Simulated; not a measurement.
# ZnF2: a point defect seen from the nuclei (S on an F site)

Aim: the field gradients at and around a point defect: S on an F site in ZnF2, cell charge -1. The cell is a supercell built from a computed entry of the Materials Project. Planned: a single point, then a relaxation, then a check of algorithm, then r2SCAN.

Method: DFT, PBE, plane-wave PAW, default files, scalar-relativistic, as far as a step names no other.

## (1) Starting point

Symmetry: P1, No. 1, triclinic system. Conventional cell: a = 6.954 Å, b = 6.954 Å, c = 7.342 Å, α = 115.42°, β = 115.42°, γ = 95.38°. Zn (site symmetry 1) has 6 F at 1.99 to 2.08 Å as nearest neighbours. Around Zn (site symmetry 1) lie 5 F at 1.99 to 2.08 Å and 1 S at 2.04 Å. Around Zn (site symmetry 1) lie 1 S at 1.99 Å and 5 F at 1.99 to 2.08 Å. Zn (site symmetry 1) is surrounded by 5 F at 1.99 to 2.08 Å and 1 S at 2.08 Å. Only part of the 24 independent sites is listed.

Coordinates:

```
CELL_PARAMETERS angstrom
0.00000 5.65624 5.14289
4.68135 0.00000 5.14289
4.68135 5.65624 0.00000
ATOMIC_POSITIONS crystal
Zn 0.45631 0.29369 0.20631
Zn 0.95631 0.79369 0.70631
Zn 0.54369 0.70631 0.29369
Zn 0.04369 0.20631 0.79369
Zn 0.04369 0.20631 0.29369
Zn 0.54369 0.70631 0.79369
Zn 0.45631 0.29369 0.70631
Zn 0.95631 0.79369 0.20631
S 0.98029 0.10030 0.63118
F 0.48029 0.60030 0.13118
F 0.78823 0.13118 0.10030
F 0.28823 0.63118 0.60030
F 0.35030 0.23029 0.53823
F 0.85030 0.73029 0.03823
F 0.38118 0.03823 0.23029
F 0.88118 0.53823 0.73029
F 0.11882 0.46177 0.26971
F 0.61882 0.96177 0.76971
F 0.14970 0.26971 0.96177
F 0.64970 0.76971 0.46177
F 0.71177 0.36882 0.39970
F 0.21177 0.86882 0.89970
F 0.51971 0.39970 0.86882
F 0.01971 0.89970 0.36882
```

Atom 9 of the input is the impurity.

## (2) Single point at the given positions

File input.yaml:

```yaml
crystal:
  lattice:
    - [0.0, 5.65624053, 5.14288616]
    - [4.68134707, 0.0, 5.14288616]
    - [4.68134707, 5.65624053, 0.0]
  atoms:
    - { symbol: Zn, position: [0.456313995, 0.293686005, 0.206313995] }
    - { symbol: Zn, position: [0.956313995, 0.793686005, 0.706313995] }
    - { symbol: Zn, position: [0.543686005, 0.706313995, 0.293686005] }
    - { symbol: Zn, position: [0.043686005, 0.206313995, 0.793686005] }
    - { symbol: Zn, position: [0.043686005, 0.206313995, 0.293686005] }
    - { symbol: Zn, position: [0.543686005, 0.706313995, 0.793686005] }
    - { symbol: Zn, position: [0.456313995, 0.293686005, 0.706313995] }
    - { symbol: Zn, position: [0.956313995, 0.793686005, 0.206313995] }
    - { symbol: S, position: [0.980288155, 0.100298525, 0.631182225] }
    - { symbol: F, position: [0.480288155, 0.600298525, 0.131182225] }
    - { symbol: F, position: [0.788231095, 0.131182225, 0.100298525] }
    - { symbol: F, position: [0.288231095, 0.631182225, 0.600298525] }
    - { symbol: F, position: [0.350298525, 0.230288155, 0.538231095] }
    - { symbol: F, position: [0.850298525, 0.730288155, 0.038231095] }
    - { symbol: F, position: [0.381182225, 0.038231095, 0.230288155] }
    - { symbol: F, position: [0.881182225, 0.538231095, 0.730288155] }
    - { symbol: F, position: [0.118817775, 0.461768905, 0.269711845] }
    - { symbol: F, position: [0.618817775, 0.961768905, 0.769711845] }
    - { symbol: F, position: [0.149701475, 0.269711845, 0.961768905] }
    - { symbol: F, position: [0.649701475, 0.769711845, 0.461768905] }
    - { symbol: F, position: [0.711768905, 0.368817775, 0.399701475] }
    - { symbol: F, position: [0.211768905, 0.868817775, 0.899701475] }
    - { symbol: F, position: [0.519711845, 0.399701475, 0.868817775] }
    - { symbol: F, position: [0.019711845, 0.899701475, 0.368817775] }
total_charge: -1
kpoints:
  mp_grid: { grid: [3, 3, 3] }
scf:
  occupations: { method: fermi_dirac, width: 0.01 }
hamiltonian:
  xc: pbe
  pseudopotentials: { kind: paw }
output:
  forces: true
  stress: true
  populations: true
  efg:
    quadrupole_moments_barn: { Zn: 0.122, S: -0.0694 }
    contact_densities: true
```

Run with:

```console
dft run input.yaml --threads 1 --pin off --max-ram 3072MiB --backend cpu --events-out ev --progress --plain --runs-dir out
```

The program printed:

```text
Warning: RAYON_NUM_THREADS=1 ignored (pool sized by the plan → 1); use --threads N
Engine: dft, aarch64-unknown-linux-gnu
Pseudopotentials: kind: paw
Pseudopotential: Zn, paw, valence charge 12, recommended cutoff 420 eV (normal), Zn.paw
Pseudopotential: S, paw, valence charge 6, recommended cutoff 420 eV (normal), S.paw
Pseudopotential: F, paw, valence charge 7, recommended cutoff 420 eV (normal), F.paw
Functional definition: PBE
  parameter kappa = 0.804
  parameter beta = 0.06672455060314922
  exchange = pbe_x(kappa = kappa, mu = beta*pi^2/3)
  correlation = pbe_c(beta = beta)
Crystal: 24 atoms, lattice volume = 272.355 Å³
Basis set: ecut = 420 eV, 5353 PW (Γ), exchange–correlation on 108×96×100 points (8 copies of the dense FFT grid, shifted against one another)
Bands: 128, of which v1, the nominal top of the filled ones, is band 104 counted from 1 (103 counted from 0)
Symmetry: 1 space group operations
Space group: P1 (ITA 1), of the structure as read, at distance tolerance 6.5e-5 Å
k-points: 14 of 27 (time reversal used)
Non-local potential: Zn, projectors of the file, l = 0: 2, l = 1: 2, l = 2: 3, l = 3: 1
Non-local potential: S, projectors of the file, l = 0: 2, l = 1: 2, l = 2: 2
Non-local potential: F, projectors of the file, l = 0: 2, l = 1: 2, l = 2: 1
PAW form: soft (Blöchl's): semilocal exchange-correlation on the pseudo side does not see the compensation charge
PAW one-centre angular grid: Zn, 590 points (default); XC on 64 Gauss nodes
PAW one-centre angular grid: S, 110 points (default); XC on 64 Gauss nodes
PAW one-centre angular grid: F, 110 points (default); XC on 64 Gauss nodes
Initial density: superposition of atomic densities (neutral atoms scaled as one to the charged cell's electrons: chi_scale 0, normalization atom), corrected by the library's trained network
Initial wavefunctions: pseudopotential atomic-orbital guess
Functional: x = pbe(κ = 0.804, μ = 0.2195149727645171), c = pbe(β = 0.06672455060314922)
SCF iter   1: F=—  HF=-39580.308343 eV  |F-HF|=—  |Δ(HF+E_count)|=         —  Δρ=2.26e-2  dr2=1.35e0  ethr=1.77e-3  ⟨swp⟩=6.0  Hψ=7518  notcnv=0  defer=43
preconditioner: auto → Resta (q_TF=auto, 2.608 Å⁻¹)  ε∞=5.2  [insulator: Δε(μ)=2.215 eV  Ē_g=15.790 eV  σ=0.010 eV  W_gap=1.00  n_scr=78 (ndim 8)  ℏωp=32.5 eV  f_vac=0.079  D(μ)=0.00/eV (n_scr^D=0)  ε∞_Penn≈5.2]
SCF iter   2: F=—  HF=-39579.900243 eV  |F-HF|=—  |Δ(HF+E_count)|=   4.08e-1  Δρ=4.86e-3  dr2=1.98e-1  ethr=6.51e-4  ⟨swp⟩=2.0  Hψ=3021  notcnv=0  defer=229
SCF iter   3: F=—  HF=-39579.833830 eV  |F-HF|=—  |Δ(HF+E_count)|=   6.64e-2  Δρ=3.52e-3  dr2=6.29e-2  ethr=9.52e-5  ⟨swp⟩=2.1  Hψ=3105  notcnv=0  defer=229
SCF iter   4: F=—  HF=-39579.818691 eV  |F-HF|=—  |Δ(HF+E_count)|=   1.51e-2  Δρ=1.89e-3  dr2=1.09e-2  ethr=3.02e-5  ⟨swp⟩=2.1  Hψ=2918  notcnv=0  defer=229
SCF iter   5: F=—  HF=-39579.817581 eV  |F-HF|=—  |Δ(HF+E_count)|=   1.11e-3  Δρ=8.46e-4  dr2=1.86e-3  ethr=5.25e-6  ⟨swp⟩=2.0  Hψ=3424  notcnv=0  defer=230
SCF iter   6: F=—  HF=-39579.817360 eV  |F-HF|=—  |Δ(HF+E_count)|=   2.22e-4  Δρ=1.76e-4  dr2=9.77e-5  ethr=8.94e-7  ⟨swp⟩=2.0  Hψ=2914  notcnv=0  defer=230
SCF iter   7: F=—  HF=-39579.817250 eV  |F-HF|=—  |Δ(HF+E_count)|=   1.10e-4  Δρ=1.81e-4  dr2=5.85e-5  ethr=4.70e-8  ⟨swp⟩=2.0  Hψ=2808  notcnv=0  defer=230
SCF iter   8: F=—  HF=-39579.817238 eV  |F-HF|=—  |Δ(HF+E_count)|=   1.17e-5  Δρ=5.77e-5  dr2=7.95e-6  ethr=2.81e-8  ⟨swp⟩=2.0  Hψ=2808  notcnv=0  defer=230
SCF iter   9: F=—  HF=-39579.817241 eV  |F-HF|=—  |Δ(HF+E_count)|=   3.42e-6  Δρ=1.67e-5  dr2=7.52e-7  ethr=3.82e-9  ⟨swp⟩=2.0  Hψ=2808  notcnv=0  defer=230
SCF iter  10: F=—  HF=-39579.817242 eV  |F-HF|=—  |Δ(HF+E_count)|=   6.60e-7  Δρ=1.39e-5  dr2=3.21e-7  ethr=3.62e-10  ⟨swp⟩=2.0  Hψ=3018  notcnv=0  defer=230
SCF iter  11: F=-39579.817242 eV  HF=-39579.817242 eV  |F-HF|=2.44e-9  |Δ(HF+E_count)|=   1.37e-8  Δρ=4.21e-6  dr2=4.38e-8  ethr=4.81e-11  ⟨swp⟩=8.9  Hψ=9354  notcnv=0
SCF 1 converged in 11 iterations: F = -39579.817242 eV  dr2 = 4.38e-8
SCF converged after 11 iterations
Free energy (F): -39579.817242 eV
Harris-Foulkes:  -39579.817242 eV  (|F-HF|=2.44e-9)
Internal energy: -39579.817242 eV  (E = F + TS)
E sigma→0 (E₀):  -39579.817242 eV
Fermi energy:    7.674978 eV
--- Per-component energies (eV) ---
  E_band       = -241.122751
  E_kinetic    = 4284.566005
  E_local      = -22217.300484  (includes V_loc(G=0)·N_el)
  E_nonlocal   = 6126.640790
  E_hartree    = 8945.118672
  E_xc         = -2391.433278
  E_vxc        = -2038.705262  (∫ρ·V_xc dr)
  E_paw        = -18301.512823  (= ΣΔE_a)
  E_vpaw       = -4286.576844  (= ΣTr[D̂ρ^β])
  E_aug_tail   = 0.028103  (compensation charges beyond the density's cutoff)
  E_ewald      = -16025.924228
  E_smearing   = -0.000000  (= −TS)
  E_closure    = 0.000000  (closes the sum)
  E_deformation_potential = -12.745033  (in the stress; not in F)
  Σ components = -39579.817242   (vs F -39579.817242, Δ=0.00e0)
--- Forces (eV/Å), atoms counted from 1 ---
  atom   1  Zn    -0.06757356     0.06385974    -0.25430351
  atom   2  Zn    -1.04902281     0.36732039    -1.73210277
  atom   3  Zn     0.14240984    -0.00243982    -0.01109780
  atom   4  Zn     1.59771908     1.59014867     1.23539871
  atom   5  Zn    -0.79038622    -1.16760778     0.62990329
  atom   6  Zn     0.05252691    -0.08363655     0.03799170
  atom   7  Zn    -0.26416713     0.17526555     0.27974442
  atom   8  Zn    -0.02982989     0.09326382     0.16983535
  atom   9  S      1.11924067    -1.03818202    -0.17372364
  atom  10  F      0.04343901    -0.01878868    -0.01747072
  atom  11  F      0.83713070     0.41602404    -0.49505482
  atom  12  F     -0.86733665     0.74452839    -0.07434076
  atom  13  F     -0.15828608     0.41746801     0.85579506
  atom  14  F      0.26998758     0.61900554    -0.80831165
  atom  15  F     -1.08609840     0.32053669     0.81576323
  atom  16  F      0.71389073    -0.14952127     0.58166839
  atom  17  F      0.27152379    -0.27275407     1.06332835
  atom  18  F      0.17421773    -0.67768999    -1.00753500
  atom  19  F      0.13326474    -0.06889722    -0.09455284
  atom  20  F      0.11770707     0.01712380    -0.00038383
  atom  21  F      0.25506984    -1.29716971    -0.10575093
  atom  22  F     -0.23776301     1.13395371    -0.12159160
  atom  23  F      0.47817970    -0.18654028    -0.08743661
  atom  24  F     -1.65587833    -0.99527981    -0.68578087
  max |Σ_I F_I| component: 3.47e-5 eV/Å
--- Stress (GPa, compression-positive) ---
       14.521509       1.987081       1.294750
        1.987081      14.928485      -0.092765
        1.294750      -0.092765      15.372380
  P = ⅓ Tr σ = 14.9408 GPa (149.408 kbar)
--- PAW observables at the nuclei: V_zz in 10²¹ V/m², potentials from the cell's mean, atoms counted from 1 ---
  atom   1  Zn V_zz =    -1.030549   η = 0.0847   by run symmetry: allowed   C_q = -3.0401 MHz
            electrostatic potential = -3942.844070 V   contact ρ = 166575.605264 e/Å³
  atom   2  Zn V_zz =    -7.442166   η = 0.3081   by run symmetry: allowed   C_q = -21.9540 MHz
            electrostatic potential = -3943.372978 V   contact ρ = 166591.817564 e/Å³
  atom   3  Zn V_zz =    -1.113107   η = 0.6692   by run symmetry: allowed   C_q = -3.2836 MHz
            electrostatic potential = -3942.872424 V   contact ρ = 166575.963967 e/Å³
  atom   4  Zn V_zz =    -7.842480   η = 0.1118   by run symmetry: allowed   C_q = -23.1349 MHz
            electrostatic potential = -3943.237534 V   contact ρ = 166593.822842 e/Å³
  atom   5  Zn V_zz =    -6.775904   η = 0.2074   by run symmetry: allowed   C_q = -19.9886 MHz
            electrostatic potential = -3943.318461 V   contact ρ = 166589.716956 e/Å³
  atom   6  Zn V_zz =    -1.031641   η = 0.6391   by run symmetry: allowed   C_q = -3.0433 MHz
            electrostatic potential = -3942.810052 V   contact ρ = 166575.898212 e/Å³
  atom   7  Zn V_zz =    -0.980617   η = 0.4075   by run symmetry: allowed   C_q = -2.8928 MHz
            electrostatic potential = -3942.899165 V   contact ρ = 166575.824672 e/Å³
  atom   8  Zn V_zz =    -1.223649   η = 0.3301   by run symmetry: allowed   C_q = -3.6097 MHz
            electrostatic potential = -3942.948505 V   contact ρ = 166576.384138 e/Å³
  atom   9  S  V_zz =    -8.562096   η = 0.3156   by run symmetry: allowed   C_q = +14.3679 MHz
            electrostatic potential = -1636.143631 V   contact ρ = 19761.385957 e/Å³
  atom  10  F  V_zz =    -8.496619   η = 0.6001   by run symmetry: allowed
            electrostatic potential = -738.110979 V   contact ρ = 3127.446671 e/Å³
  atom  11  F  V_zz =    -8.904524   η = 0.6646   by run symmetry: allowed
            electrostatic potential = -738.490827 V   contact ρ = 3127.619597 e/Å³
  atom  12  F  V_zz =    -7.899641   η = 0.5244   by run symmetry: allowed
            electrostatic potential = -738.545220 V   contact ρ = 3127.874865 e/Å³
  atom  13  F  V_zz =    +7.868969   η = 0.9627   by run symmetry: allowed
            electrostatic potential = -738.485817 V   contact ρ = 3127.661179 e/Å³
  atom  14  F  V_zz =    -8.552584   η = 0.3658   by run symmetry: allowed
            electrostatic potential = -738.495538 V   contact ρ = 3127.648919 e/Å³
  atom  15  F  V_zz =    -9.478735   η = 0.6841   by run symmetry: allowed
            electrostatic potential = -738.602934 V   contact ρ = 3127.894230 e/Å³
  atom  16  F  V_zz =    -7.922409   η = 0.3625   by run symmetry: allowed
            electrostatic potential = -738.399210 V   contact ρ = 3127.588112 e/Å³
  atom  17  F  V_zz =    -8.162967   η = 0.6343   by run symmetry: allowed
            electrostatic potential = -738.530807 V   contact ρ = 3127.786568 e/Å³
  atom  18  F  V_zz =    +7.844526   η = 0.9869   by run symmetry: allowed
            electrostatic potential = -738.534367 V   contact ρ = 3127.865524 e/Å³
  atom  19  F  V_zz =    -8.653577   η = 0.5892   by run symmetry: allowed
            electrostatic potential = -738.051030 V   contact ρ = 3127.261469 e/Å³
  atom  20  F  V_zz =    -8.556018   η = 0.6257   by run symmetry: allowed
            electrostatic potential = -738.174748 V   contact ρ = 3127.417203 e/Å³
  atom  21  F  V_zz =    -8.416307   η = 0.5431   by run symmetry: allowed
            electrostatic potential = -738.608187 V   contact ρ = 3127.910171 e/Å³
  atom  22  F  V_zz =    -8.298423   η = 0.8297   by run symmetry: allowed
            electrostatic potential = -738.546424 V   contact ρ = 3127.841037 e/Å³
  atom  23  F  V_zz =    -9.423334   η = 0.5400   by run symmetry: allowed
            electrostatic potential = -738.319995 V   contact ρ = 3127.754798 e/Å³
  atom  24  F  V_zz =    -7.458288   η = 0.3979   by run symmetry: allowed
            electrostatic potential = -738.803878 V   contact ρ = 3128.107769 e/Å³
--- Band table (eV; the first three rows and the last of 14) ---
  k-point 0: bands = ["-17.5259", "-17.1715", "-17.0925", "-16.9147", "-16.8998", "-16.8723", "-16.8401", "-16.8212", "-16.7858", "-16.7241", "-16.6994", "-16.6904", "-16.6491", "-16.5791", "-16.5218", "-5.4329", "-1.5341", "-1.2182", "-1.1459", "-1.1146", "-1.0437", "-1.0077", "-0.8481", "-0.7240", "-0.5774", "-0.5135", "-0.4379", "-0.4073", "-0.3484", "-0.3225", "-0.2700", "-0.2478", "-0.1543", "0.1728", "0.2485", "0.3018", "0.3180", "0.3559", "0.4068", "0.5203", "0.5720", "0.6032", "0.6792", "0.7237", "0.7762", "0.8121", "0.8281", "0.8374", "0.8902", "0.9590", "0.9704", "0.9961", "1.0784", "1.1382", "1.1973", "1.2257", "1.2401", "1.2782", "1.3150", "1.3310", "1.4067", "1.4147", "1.4431", "1.5003", "1.6219", "1.6464", "1.7509", "1.7645", "1.7888", "1.8147", "1.9655", "2.0264", "2.1476", "2.2395", "2.2513", "2.3009", "2.3655", "2.4229", "2.5577", "2.6233", "2.6581", "2.6878", "2.7547", "2.7826", "2.8738", "2.9373", "2.9859", "3.0422", "3.1113", "3.1284", "3.1511", "3.1751", "3.2394", "3.4539", "3.5363", "3.7548", "3.9711", "3.9998", "4.0212", "4.0854", "4.2443", "6.0546", "6.3891", "6.9849", "8.3448", "12.0104", "12.2222", "12.2791", "12.4277", "13.0029", "13.3224", "13.8246", "13.8659", "14.1690", "14.4393", "14.6808", "14.8551", "15.4247", "16.1801", "16.7859", "17.0662", "17.2605", "17.3396", "17.6960", "17.7891", "18.0597", "18.1645", "18.3997"]
[... 3 lines left out ...]
--- Löwdin populations: 24 sites ---
  site symbol       q [e]
     0     Zn     10.4735
     1     Zn     10.5238
     2     Zn     10.4759
     3     Zn     10.5285
     4     Zn     10.5195
     5     Zn     10.4733
     6     Zn     10.4787
     7     Zn     10.4766
     8      S      7.1067
     9      F      7.7221
    10      F      7.7269
    11      F      7.7250
    12      F      7.7268
    13      F      7.7272
    14      F      7.7247
    15      F      7.7212
    16      F      7.7261
    17      F      7.7249
    18      F      7.7125
    19      F      7.7222
    20      F      7.7269
    21      F      7.7245
    22      F      7.7164
    23      F      7.7336
  spilling = 0.005204 (of n_electrons = 208.000000)
```

Wall time 2 min (1 thread of Arm Neoverse V1, shared host); peak memory 0.73 GiB.

State: gap on the mesh 1.35 eV, largest force 2.571 eV/Å, pressure 14.9 GPa.

Like atoms gathered into sites: 12 of 24, those nearest the defect, the farthest of each element and the two largest gradients.

```
site  atoms  distance from the defect (Å)  V_zz (10²¹ V/m²)     η     C_Q (MHz)
   S      9                          0.00             -8.56  0.32    14.4 (³³S)
 Zn4      4                          1.99             -7.84  0.11  -23.1 (⁶⁷Zn)
 Zn2      2                          2.04             -7.44  0.31  -22.0 (⁶⁷Zn)
 Zn5      5                          2.08             -6.78  0.21  -20.0 (⁶⁷Zn)
 F24     24                          2.64             -7.46  0.40             –
 F15     15                          2.78             -9.48  0.68             –
 F21     21                          2.83             -8.42  0.54             –
 F22     22                          2.83             -8.30  0.83             –
 F17     17                          2.86             -8.16  0.63             –
 F23     23                          2.93             -9.42  0.54             –
 Zn6      6                          4.01             -1.03  0.64  -3.04 (⁶⁷Zn)
 F10     10                          4.68             -8.50  0.60             –
```

Conventions: |V_zz| ≥ |V_yy| ≥ |V_xx|, η = (V_xx − V_yy)/V_zz, C_Q = eQV_zz/h. Quadrupole moments are those of Pyykkö's year-2017 table. A dash under C_Q marks elements without a common quadrupolar isotope.

Direction of the V_zz axis (Cartesian unit vector):

```
site  atom      x      y      z
 Zn1     1  -0.63   0.06   0.77
 Zn2     2   0.54  -0.06   0.84
 Zn3     3   0.53  -0.27   0.80
 Zn4     4   0.65   0.62   0.45
 Zn5     5   0.57   0.71  -0.41
 Zn6     6  -0.56   0.19   0.81
 Zn7     7   0.63  -0.15   0.77
 Zn8     8   0.68   0.18   0.71
   S     9   0.71  -0.56  -0.43
 F10    10   0.70  -0.57  -0.42
```

(Part 1 of 4 ends here.)
